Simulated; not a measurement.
# AlCu3: tests of the settings

The task, for AlCu3: test the k-point mesh shifted by half a step.

Method: DFT PBE, scalar-relativistic, plane waves, PAW.

2 further runs of the same task are left out: 1 for a known fault of the program, 1 set aside as unsound or not needed. Runs told in other sessions of the task aren't counted.

## Step 1: Starting point

The structure is orthorhombic, space group Pmmn (No. 59). Conventional cell: a = 4.173 Å, b = 5.107 Å, c = 4.512 Å, α = 90.00°, β = 90.00°, γ = 90.00°. Around Al (site symmetry mm2) lie 12 Cu at 2.55 to 2.60 Å. Cu (site symmetry mm2) has 4 Al at 2.55 Å and 8 Cu at 2.58 to 2.60 Å in its first shell of neighbours. Cu (site symmetry m) is surrounded by 8 Cu at 2.54 to 2.60 Å and 4 Al at 2.57 to 2.60 Å.

Coordinates:

```cif
data_structure
_symmetry_space_group_name_H-M 'P 1'
_symmetry_Int_Tables_number 1
_cell_length_a 4.1725
_cell_length_b 5.1070
_cell_length_c 4.5117
_cell_angle_alpha 90.000
_cell_angle_beta 90.000
_cell_angle_gamma 90.000
_cell_volume 96.14
loop_
_atom_site_label
_atom_site_type_symbol
_atom_site_fract_x
_atom_site_fract_y
_atom_site_fract_z
_atom_site_occupancy
Al1 Al 0.00000 0.00000 0.66111 1
Al2 Al 0.50000 0.50000 0.33889 1
Cu1 Cu 0.00000 0.50000 0.66267 1
Cu2 Cu 0.50000 0.00000 0.33733 1
Cu3 Cu 0.00000 0.25094 0.16006 1
Cu4 Cu 0.00000 0.74906 0.16006 1
Cu5 Cu 0.50000 0.24906 0.83994 1
Cu6 Cu 0.50000 0.75094 0.83994 1
```

Source of the structure: the Materials Project (structure only). It is taken as it stands there.

## Step 2: The base run, which the others are set against

The input, input.yaml:

```yaml
crystal:
  lattice:
    - [4.1725144, 0.0, 0.0]
    - [0.0, 5.10701746, 0.0]
    - [0.0, 0.0, 4.51171531]
  atoms:
    - { symbol: Al, position: [0.0, 0.0, 0.66111] }
    - { symbol: Al, position: [0.5, 0.5, 0.33889] }
    - { symbol: Cu, position: [0.0, 0.5, 0.66267495] }
    - { symbol: Cu, position: [0.5, 0.0, 0.33732505] }
    - { symbol: Cu, position: [0.0, 0.25094031, 0.16006468] }
    - { symbol: Cu, position: [0.0, 0.74905969, 0.16006468] }
    - { symbol: Cu, position: [0.5, 0.24905969, 0.83993532] }
    - { symbol: Cu, position: [0.5, 0.75094031, 0.83993532] }
basis:
  ecutwfc: 420
kpoints:
  mp_grid: { grid: [8, 8, 8] }
hamiltonian:
  xc: pbe
scf:
  occupations: { method: gaussian, width: 0.1 }
output:
  forces: true
  stress: true
  eigenvalues: true
  populations: true
```

It was run beforehand and gave: -5103.4402 eV/atom at zero smearing, pressure 5.79 GPa, largest force 0.060 eV/Å, no gap on the mesh, in 7 SCF cycles and 50 s.

## Step 3: K-point mesh shifted by half a step set to 6×4×6

input.yaml, as its differences from that of step 2:

```diff
@@ -17,3 +17,3 @@
 kpoints:
-  mp_grid: { grid: [8, 8, 8] }
+  mp_grid: { grid: [6, 4, 6], shift: [0.5, 0.5, 0.5] }
 hamiltonian:
@@ -26,2 +26 @@
   eigenvalues: true
-  populations: true
```

Started as:

```sh
$ dft run input.yaml --threads 2 --pin off --max-ram 5120MiB --backend cpu --events-out ev --progress --plain --runs-dir out
```

Standard output:

```text
Warning: RAYON_NUM_THREADS=2 ignored (pool sized by the plan → 2); use --threads N
Engine: dft, x86_64-unknown-linux-gnu
Pseudopotentials: kind: paw
Pseudopotential: Al, paw, valence charge 3, recommended cutoff 420 eV (normal), Al.paw
Pseudopotential: Cu, paw, valence charge 19, recommended cutoff 420 eV (normal), Cu.paw
Functional definition: PBE
  parameter kappa = 0.804
  parameter beta = 0.06672455060314922
  exchange = pbe_x(kappa = kappa, mu = beta*pi^2/3)
  correlation = pbe_c(beta = beta)
Crystal: 8 atoms, lattice volume = 96.141 Å³
Basis set: ecut = 420 eV, 1875 PW (Γ), exchange–correlation on 60×72×64 points (8 copies of the dense FFT grid, shifted against one another)
Bands: 72, of which v1, the nominal top of the filled ones, is band 60 counted from 1 (59 counted from 0)
Symmetry: 8 space group operations
Space group: Pmmn (ITA 59), of the structure as read, at distance tolerance 4.6e-5 Å
k-points: 18 of 144
Non-local potential: Al, projectors of the file, l = 0: 2, l = 1: 2, l = 2: 1
Non-local potential: Cu, projectors of the file, l = 0: 3, l = 1: 2, l = 2: 3, l = 3: 1
PAW form: soft (Blöchl's): semilocal exchange-correlation on the pseudo side does not see the compensation charge
PAW one-centre angular grid: Al, 110 points (default); XC on 64 Gauss nodes
PAW one-centre angular grid: Cu, 590 points (default); XC on 64 Gauss nodes
Initial density: superposition of atomic densities (neutral atoms: chi_scale 0, normalization atom), corrected by the library's trained network
Initial wavefunctions: pseudopotential atomic-orbital guess
Functional: x = pbe(κ = 0.804, μ = 0.2195149727645171), c = pbe(β = 0.06672455060314922)
SCF iter   1: F=—  HF=-40827.504021 eV  |F-HF|=—  |Δ(HF+E_count)|=         —  Δρ=2.44e-3  dr2=3.81e-3  ethr=1.77e-3  ⟨swp⟩=5.1  Hψ=4661  notcnv=0  defer=26
preconditioner: auto → Kerker (q_TF=auto, 2.831 Å⁻¹)  [metal: Δε(μ)=0.093 eV  Ē_g=8.863 eV  σ=0.100 eV  W_gap=0.49  n_scr=34 (ndim 8)  ℏωp=32.1 eV  f_vac=0.000  D(μ)=2.52/eV (n_scr^D=18)]
SCF iter   2: F=—  HF=-40827.503938 eV  |F-HF|=—  |Δ(HF+E_count)|=   8.34e-5  Δρ=1.03e-3  dr2=6.73e-4  ethr=3.18e-6  ⟨swp⟩=2.8  Hψ=2512  notcnv=0  defer=34
SCF iter   3: F=—  HF=-40827.504022 eV  |F-HF|=—  |Δ(HF+E_count)|=   8.47e-5  Δρ=6.59e-4  dr2=3.89e-4  ethr=5.60e-7  ⟨swp⟩=2.0  Hψ=1838  notcnv=0  defer=34
SCF iter   4: F=—  HF=-40827.503977 eV  |F-HF|=—  |Δ(HF+E_count)|=   4.58e-5  Δρ=1.36e-4  dr2=2.82e-5  ethr=3.24e-7  ⟨swp⟩=2.3  Hψ=1816  notcnv=0  defer=34
SCF iter   5: F=—  HF=-40827.504151 eV  |F-HF|=—  |Δ(HF+E_count)|=   1.74e-4  Δρ=7.71e-5  dr2=4.19e-6  ethr=2.35e-8  ⟨swp⟩=2.0  Hψ=1854  notcnv=0  defer=34
SCF iter   6: F=—  HF=-40827.504150 eV  |F-HF|=—  |Δ(HF+E_count)|=   5.11e-7  Δρ=4.56e-5  dr2=1.11e-6  ethr=3.50e-9  ⟨swp⟩=2.0  Hψ=2176  notcnv=0  defer=34
SCF iter   7: F=-40827.504150 eV  HF=-40827.504150 eV  |F-HF|=5.96e-8  |Δ(HF+E_count)|=   1.91e-7  Δρ=7.75e-6  dr2=5.67e-8  ethr=8.33e-11  ⟨swp⟩=7.4  Hψ=6430  notcnv=0
SCF 1 converged in 7 iterations: F = -40827.504150 eV  dr2 = 5.67e-8
SCF converged after 7 iterations
Free energy (F): -40827.504150 eV
Harris-Foulkes:  -40827.504150 eV  (|F-HF|=5.96e-8)
Internal energy: -40827.491502 eV  (E = F + TS)
E sigma→0 (E₀):  -40827.497826 eV
Entropy (-TS):   -0.012648 eV (-1.581 meV/atom)
Fermi energy:    15.514818 eV
--- Per-component energies (eV) ---
  E_band       = -2304.777650
  E_kinetic    = 1851.344018
  E_local      = -27850.407022  (includes V_loc(G=0)·N_el)
  E_nonlocal   = 2346.969795
  E_hartree    = 12402.703894
  E_xc         = -622.346387
  E_vxc        = -758.819377  (∫ρ·V_xc dr)
  E_paw        = -10901.606131  (= ΣΔE_a)
  E_vpaw       = -2699.282500  (= ΣTr[D̂ρ^β])
  E_aug_tail   = 0.001603  (compensation charges beyond the density's cutoff)
  E_ewald      = -18054.151273
  E_smearing   = -0.012648  (= −TS)
  E_closure    = -0.000000  (closes the sum)
  Σ components = -40827.504150   (vs F -40827.504150, Δ=0.00e0)
--- Forces (eV/Å), atoms counted from 1 ---
  atom   1  Al    -0.00000000     0.00000000     0.01729689
  atom   2  Al     0.00000000     0.00000000    -0.01729689
  atom   3  Cu     0.00000000     0.00000000     0.00122450
  atom   4  Cu    -0.00000000     0.00000000    -0.00122450
  atom   5  Cu    -0.00000000     0.00072160     0.06472642
  atom   6  Cu     0.00000000    -0.00072160     0.06472642
  atom   7  Cu     0.00000000    -0.00072160    -0.06472642
  atom   8  Cu    -0.00000000     0.00072160    -0.06472642
  max |Σ_I F_I| component: 1.30e-18 eV/Å
--- Stress (GPa, compression-positive) ---
        6.234253       0.000000       0.000000
        0.000000       6.405153       0.000000
        0.000000       0.000000       4.629576
  P = ⅓ Tr σ = 5.7563 GPa (57.563 kbar)
--- Band table (eV; the first three rows and the last of 18) ---
  k-point 0: bands = ["-97.7102", "-97.7096", "-97.6582", "-97.6544", "-97.6538", "-97.6496", "-55.1145", "-55.1133", "-55.0936", "-55.0857", "-55.0680", "-55.0579", "-55.0434", "-55.0422", "-55.0376", "-55.0330", "-55.0277", "-55.0217", "-55.0096", "-55.0048", "-55.0047", "-54.9970", "-54.9710", "-54.9690", "4.9898", "8.7280", "9.6106", "10.1767", "10.6578", "10.7444", "10.7774", "10.9530", "11.0119", "11.0771", "11.0987", "11.2508", "11.4635", "11.5026", "11.7994", "11.8716", "11.9218", "12.0324", "12.0643", "12.1484", "12.2181", "12.2722", "12.3822", "12.5850", "12.6583", "12.7305", "12.8016", "12.9322", "12.9467", "13.0026", "13.0455", "13.2836", "13.5191", "13.6680", "14.7460", "15.5682", "17.1895", "17.6756", "17.8524", "19.2378", "19.6680", "20.0158", "20.7234", "20.8509", "21.8302", "22.2253", "22.6747", "23.4275"]
  k-point 1: bands = ["-97.7100", "-97.7096", "-97.6583", "-97.6544", "-97.6537", "-97.6496", "-55.1164", "-55.1136", "-55.0926", "-55.0862", "-55.0645", "-55.0537", "-55.0433", "-55.0419", "-55.0397", "-55.0342", "-55.0262", "-55.0233", "-55.0105", "-55.0048", "-55.0042", "-54.9997", "-54.9710", "-54.9689", "5.4005", "8.5410", "9.2416", "10.0582", "10.4629", "10.6595", "10.8723", "10.9351", "10.9928", "11.1070", "11.2011", "11.2898", "11.4540", "11.5287", "11.7357", "11.8421", "11.8940", "11.9439", "12.0635", "12.1036", "12.1631", "12.3665", "12.4163", "12.5587", "12.5691", "12.6864", "12.7192", "12.8660", "12.9774", "13.1119", "13.1643", "13.2003", "13.2647", "14.2196", "14.6142", "15.7390", "17.1183", "17.4152", "17.9323", "18.7979", "19.0215", "20.5923", "20.8664", "21.2045", "21.5936", "22.0433", "23.8273", "24.1973"]
  k-point 2: bands = ["-97.7098", "-97.7097", "-97.6585", "-97.6544", "-97.6537", "-97.6496", "-55.1179", "-55.1144", "-55.0915", "-55.0869", "-55.0586", "-55.0519", "-55.0430", "-55.0412", "-55.0402", "-55.0357", "-55.0276", "-55.0238", "-55.0114", "-55.0048", "-55.0035", "-55.0025", "-54.9710", "-54.9689", "6.1762", "7.4076", "9.4255", "10.0856", "10.5244", "10.6164", "10.7657", "10.8858", "10.9556", "11.1442", "11.2397", "11.2766", "11.4041", "11.4867", "11.6865", "11.7959", "11.8999", "11.9502", "12.1096", "12.1260", "12.1883", "12.3803", "12.4517", "12.5142", "12.5287", "12.6694", "12.7164", "12.7749", "13.0074", "13.1190", "13.1984", "13.2376", "13.4106", "13.9853", "15.2047", "15.5761", "16.3457", "16.4428", "18.1972", "19.1254", "19.4561", "20.3814", "21.0700", "21.4688", "21.7420", "23.4817", "23.8987", "24.3876"]
  k-point 17: bands = ["-97.7096", "-97.7096", "-97.6556", "-97.6544", "-97.6538", "-97.6526", "-55.1194", "-55.1188", "-55.0849", "-55.0845", "-55.0536", "-55.0526", "-55.0434", "-55.0429", "-55.0410", "-55.0390", "-55.0187", "-55.0180", "-55.0111", "-55.0106", "-54.9969", "-54.9955", "-54.9821", "-54.9820", "8.0625", "8.7010", "9.3322", "9.4805", "9.5898", "10.1152", "10.4547", "10.6160", "11.1999", "11.2533", "11.2974", "11.3509", "11.4400", "11.4763", "11.7025", "11.7730", "11.8840", "12.0010", "12.0495", "12.1001", "12.1643", "12.2043", "12.4073", "12.4649", "12.5266", "12.5954", "12.8494", "12.8892", "12.9429", "12.9738", "13.1280", "13.1518", "13.2222", "13.3453", "13.5970", "13.8354", "13.8798", "14.4802", "20.1074", "21.1376", "21.4593", "22.5260", "23.2277", "23.5232", "23.9239", "24.1521", "24.6559", "25.2526"]
```

Wall time 7.8 s (2 threads of Intel Xeon at 2.50GHz (Skylake/Cascade Lake), shared host); peak memory 0.46 GiB.

Result: -5103.4372 eV/atom at zero smearing, pressure 5.76 GPa, largest force 0.065 eV/Å and no gap on the mesh.

## Step 4: K-point mesh shifted by half a step set to 6×6×6

input.yaml, as its differences from that of step 3:

```diff
@@ -17,3 +17,3 @@
 kpoints:
-  mp_grid: { grid: [6, 4, 6], shift: [0.5, 0.5, 0.5] }
+  mp_grid: { grid: [6, 6, 6], shift: [0.5, 0.5, 0.5] }
 hamiltonian:
```

Started as:

```sh
$ dft run input.yaml --threads 2 --pin off --max-ram 5120MiB --backend cpu --events-out ev --progress --plain --runs-dir out
```

Standard output:

```text
Warning: RAYON_NUM_THREADS=2 ignored (pool sized by the plan → 2); use --threads N
[... 9 set-up lines as earlier in the session ...]
Crystal: 8 atoms, lattice volume = 96.141 Å³
Basis set: ecut = 420 eV, 1875 PW (Γ), exchange–correlation on 60×72×64 points (8 copies of the dense FFT grid, shifted against one another)
Bands: 72, of which v1, the nominal top of the filled ones, is band 60 counted from 1 (59 counted from 0)
[... 2 set-up lines as earlier in the session ...]
k-points: 27 of 216
[... 8 set-up lines as earlier in the session ...]
SCF iter   1: F=—  HF=-40827.530945 eV  |F-HF|=—  |Δ(HF+E_count)|=         —  Δρ=2.44e-3  dr2=3.98e-3  ethr=1.77e-3  ⟨swp⟩=5.1  Hψ=7020  notcnv=0  defer=32
preconditioner: auto → Kerker (q_TF=auto, 2.831 Å⁻¹)  [metal: Δε(μ)=0.068 eV  Ē_g=8.859 eV  σ=0.100 eV  W_gap=0.36  n_scr=34 (ndim 8)  ℏωp=32.1 eV  f_vac=0.000  D(μ)=2.32/eV (n_scr^D=18)]
SCF iter   2: F=—  HF=-40827.530823 eV  |F-HF|=—  |Δ(HF+E_count)|=   1.22e-4  Δρ=9.85e-4  dr2=6.50e-4  ethr=3.32e-6  ⟨swp⟩=2.6  Hψ=3555  notcnv=0  defer=46
SCF iter   3: F=—  HF=-40827.530895 eV  |F-HF|=—  |Δ(HF+E_count)|=   7.28e-5  Δρ=6.36e-4  dr2=3.83e-4  ethr=5.42e-7  ⟨swp⟩=2.0  Hψ=2726  notcnv=0  defer=46
SCF iter   4: F=—  HF=-40827.530859 eV  |F-HF|=—  |Δ(HF+E_count)|=   3.58e-5  Δρ=1.32e-4  dr2=2.77e-5  ethr=3.19e-7  ⟨swp⟩=2.1  Hψ=2739  notcnv=0  defer=46
SCF iter   5: F=—  HF=-40827.531027 eV  |F-HF|=—  |Δ(HF+E_count)|=   1.68e-4  Δρ=6.51e-5  dr2=2.75e-6  ethr=2.31e-8  ⟨swp⟩=2.0  Hψ=2787  notcnv=0  defer=46
SCF iter   6: F=—  HF=-40827.531027 eV  |F-HF|=—  |Δ(HF+E_count)|=   2.46e-7  Δρ=3.82e-5  dr2=8.47e-7  ethr=2.29e-9  ⟨swp⟩=2.0  Hψ=2685  notcnv=0  defer=46
SCF iter   7: F=-40827.531027 eV  HF=-40827.531027 eV  |F-HF|=6.07e-8  |Δ(HF+E_count)|=   1.52e-7  Δρ=7.57e-6  dr2=4.32e-8  ethr=8.33e-11  ⟨swp⟩=6.9  Hψ=9362  notcnv=0
SCF 1 converged in 7 iterations: F = -40827.531027 eV  dr2 = 4.32e-8
SCF converged after 7 iterations
Free energy (F): -40827.531027 eV
Harris-Foulkes:  -40827.531027 eV  (|F-HF|=6.07e-8)
Internal energy: -40827.519316 eV  (E = F + TS)
E sigma→0 (E₀):  -40827.525171 eV
Entropy (-TS):   -0.011711 eV (-1.464 meV/atom)
Fermi energy:    15.485123 eV
--- Per-component energies (eV) ---
  E_band       = -2304.322271
  E_kinetic    = 1851.411539
  E_local      = -27851.166123  (includes V_loc(G=0)·N_el)
  E_nonlocal   = 2347.172761
  E_hartree    = 12403.330844
  E_xc         = -622.350191
  E_vxc        = -758.821935  (∫ρ·V_xc dr)
  E_paw        = -10901.768476  (= ΣΔE_a)
  E_vpaw       = -2699.566609  (= ΣTr[D̂ρ^β])
  E_aug_tail   = 0.001603  (compensation charges beyond the density's cutoff)
  E_ewald      = -18054.151273
  E_smearing   = -0.011711  (= −TS)
  E_closure    = 0.000000  (closes the sum)
  Σ components = -40827.531027   (vs F -40827.531027, Δ=0.00e0)
--- Forces (eV/Å), atoms counted from 1 ---
  atom   1  Al    -0.00000000     0.00000000     0.03878106
  atom   2  Al     0.00000000     0.00000000    -0.03878106
  atom   3  Cu     0.00000000     0.00000000     0.03926239
  atom   4  Cu    -0.00000000     0.00000000    -0.03926239
  atom   5  Cu    -0.00000000     0.00604495     0.06883806
  atom   6  Cu    -0.00000000    -0.00604495     0.06883806
  atom   7  Cu     0.00000000    -0.00604495    -0.06883806
  atom   8  Cu    -0.00000000     0.00604495    -0.06883806
  max |Σ_I F_I| component: 6.94e-18 eV/Å
--- Stress (GPa, compression-positive) ---
        6.752264       0.000000       0.000000
        0.000000       5.723113      -0.000000
        0.000000      -0.000000       5.063563
  P = ⅓ Tr σ = 5.8463 GPa (58.463 kbar)
--- Band table (eV; the first three rows and the last of 27) ---
  k-point 0: bands = ["-97.6982", "-97.6976", "-97.6564", "-97.6526", "-97.6521", "-97.6477", "-55.1039", "-55.1025", "-55.0832", "-55.0728", "-55.0634", "-55.0521", "-55.0419", "-55.0390", "-55.0357", "-55.0281", "-55.0239", "-55.0196", "-55.0042", "-55.0032", "-55.0024", "-54.9917", "-54.9692", "-54.9674", "4.9386", "8.9239", "9.6251", "10.1469", "10.5929", "10.7319", "10.7643", "10.9524", "11.0277", "11.0686", "11.0858", "11.2693", "11.4560", "11.4973", "11.8037", "11.8695", "11.9275", "12.0474", "12.0917", "12.1534", "12.2670", "12.3136", "12.3939", "12.5915", "12.6392", "12.7308", "12.8107", "12.9568", "12.9739", "13.0184", "13.0831", "13.3137", "13.3870", "13.6246", "14.5045", "15.5376", "17.4799", "17.6639", "18.0973", "19.4126", "19.5684", "19.9851", "20.5554", "20.7645", "21.7728", "21.9005", "22.5199", "23.4104"]
  k-point 1: bands = ["-97.6981", "-97.6976", "-97.6566", "-97.6526", "-97.6521", "-97.6477", "-55.1060", "-55.1029", "-55.0821", "-55.0733", "-55.0604", "-55.0494", "-55.0417", "-55.0383", "-55.0362", "-55.0288", "-55.0222", "-55.0200", "-55.0063", "-55.0033", "-55.0017", "-54.9950", "-54.9692", "-54.9673", "5.3502", "8.5397", "9.4305", "10.0099", "10.4627", "10.6422", "10.8412", "10.9503", "10.9966", "11.1110", "11.2128", "11.3032", "11.4202", "11.5370", "11.7700", "11.8484", "11.8886", "11.9587", "12.0743", "12.1051", "12.1733", "12.3832", "12.4218", "12.5442", "12.5939", "12.6846", "12.7269", "12.8935", "12.9887", "13.1084", "13.2058", "13.2186", "13.2925", "14.1435", "14.4337", "15.9452", "17.0443", "17.2159", "17.9162", "18.7602", "19.1854", "20.5000", "20.6672", "21.3682", "21.7661", "22.2958", "23.5407", "24.0840"]
  k-point 2: bands = ["-97.6978", "-97.6976", "-97.6568", "-97.6526", "-97.6520", "-97.6477", "-55.1076", "-55.1037", "-55.0808", "-55.0742", "-55.0553", "-55.0498", "-55.0414", "-55.0370", "-55.0356", "-55.0283", "-55.0220", "-55.0204", "-55.0088", "-55.0033", "-55.0009", "-54.9985", "-54.9692", "-54.9673", "6.1279", "7.3633", "9.5515", "10.1738", "10.5308", "10.5873", "10.7427", "10.8873", "10.9719", "11.1634", "11.2416", "11.2530", "11.4095", "11.4824", "11.6948", "11.7985", "11.9004", "11.9708", "12.1173", "12.1356", "12.2036", "12.3907", "12.4631", "12.5101", "12.5575", "12.6831", "12.6907", "12.7596", "13.0183", "13.1345", "13.2199", "13.2614", "13.5315", "14.1014", "15.1359", "15.3713", "16.0648", "16.3465", "18.1699", "19.1897", "19.6518", "20.6270", "20.9590", "21.4380", "21.6850", "23.4018", "24.0277", "24.2350"]
  k-point 26: bands = ["-97.6976", "-97.6976", "-97.6536", "-97.6525", "-97.6522", "-97.6511", "-55.1093", "-55.1089", "-55.0716", "-55.0713", "-55.0492", "-55.0484", "-55.0400", "-55.0394", "-55.0356", "-55.0331", "-55.0168", "-55.0156", "-55.0076", "-55.0074", "-54.9927", "-54.9911", "-54.9835", "-54.9830", "8.2008", "8.6768", "9.3854", "9.5004", "9.5638", "10.0060", "10.4766", "10.5988", "11.1969", "11.2438", "11.3036", "11.3457", "11.4451", "11.4764", "11.7299", "11.7921", "11.8623", "11.9802", "12.0419", "12.0950", "12.1409", "12.1818", "12.4015", "12.4409", "12.5069", "12.5521", "12.8551", "12.8828", "12.9549", "12.9742", "13.1497", "13.1626", "13.2461", "13.3493", "13.5850", "13.7629", "13.9559", "14.3618", "20.6301", "21.6406", "21.9994", "22.9004", "23.0223", "23.4035", "23.8037", "23.9056", "24.3623", "25.0360"]
```

It took 10 s on 2 threads of Intel Xeon at 2.50GHz (Skylake/Cascade Lake), shared host; peak memory 0.49 GiB.

This run gives -5103.4406 eV/atom at zero smearing, pressure 5.85 GPa, largest force 0.069 eV/Å and no gap on the mesh.

(Continued in part 2 of 2.)
